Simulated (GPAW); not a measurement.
A run of GPAW 26.7.0 is set up as follows.

run.py

```python
from ase import Atoms
from ase.filters import FrechetCellFilter
from ase.io import write
from ase.optimize import BFGS
from gpaw import GPAW, PW, setup_paths

setup_paths.insert(0, '.')

atoms = Atoms(['In', 'In', 'Se', 'Se', 'Se', 'Se'],
              cell=[[3.894893, 0.0, 0.0],
                    [0.0, 3.894893, 0.0],
                    [0.0, 0.0, 9.626231]],
              scaled_positions=[[0.5, 0.0, 0.293532],
                                [0.0, 0.5, 0.706468],
                                [0.5, 0.5, 0.0],
                                [0.0, 0.0, 0.0],
                                [0.5, 0.0, 0.633788],
                                [0.0, 0.5, 0.366212]],
              pbc=True)

calc = GPAW(mode=PW(600),
            xc='PBEsol',
            kpts={'size': (5, 5, 2), 'gamma': True},
            occupations={'name': 'fermi-dirac', 'width': 0.05},
            nbands=42,
            convergence={'density': 1e-05, 'forces': 0.0001},
            maxiter=150,
            txt='gpaw.txt')
atoms.calc = calc
opt = BFGS(FrechetCellFilter(atoms), trajectory='relax.traj', logfile='-')
done = opt.run(fmax=0.02, steps=60)
calc.write('gs.gpw')
write('result.traj', atoms)
print('Converged:', done)
print('Cell:', atoms.cell.cellpar().round(4))
print('Volume:', round(atoms.get_volume(), 4))
print(atoms.get_scaled_positions().round(5))
```

Potentials or basis: PAW data sets generated in the run's folder for this functional, pw.

The run is started by

```sh
$ gpaw-setup -f PBEsol In Se
$ OMP_NUM_THREADS=1 python run.py
```

Predict the relaxed cell.

a = 3.838 Å, b = 3.838 Å, c = 9.223 Å, α = 90.00°, β = 90.00°, γ = 90.00°.

What does it give for the band gap on the k mesh?

None (metal or under the smearing width).

Final structure:
```
In Se
1.0
     3.83773    0.00000    0.00000
     0.00000    3.83773    0.00000
     0.00000    0.00000    9.22259
In Se
2 4
Direct
  0.50000 0.00000 0.29781
  0.00000 0.50000 0.70219
  0.50000 0.50000 0.00000
  0.00000 0.00000 0.00000
  0.50000 0.00000 0.62964
  0.00000 0.50000 0.37036
```

Caveat: the real-space grid changes only in steps as the cell moves.

The PBEsol cell relaxation behind this (6 atoms in its input) took 4.9 min of wall time on one thread of AMD EPYC 9R45 (Zen 5). The host was shared with other jobs.
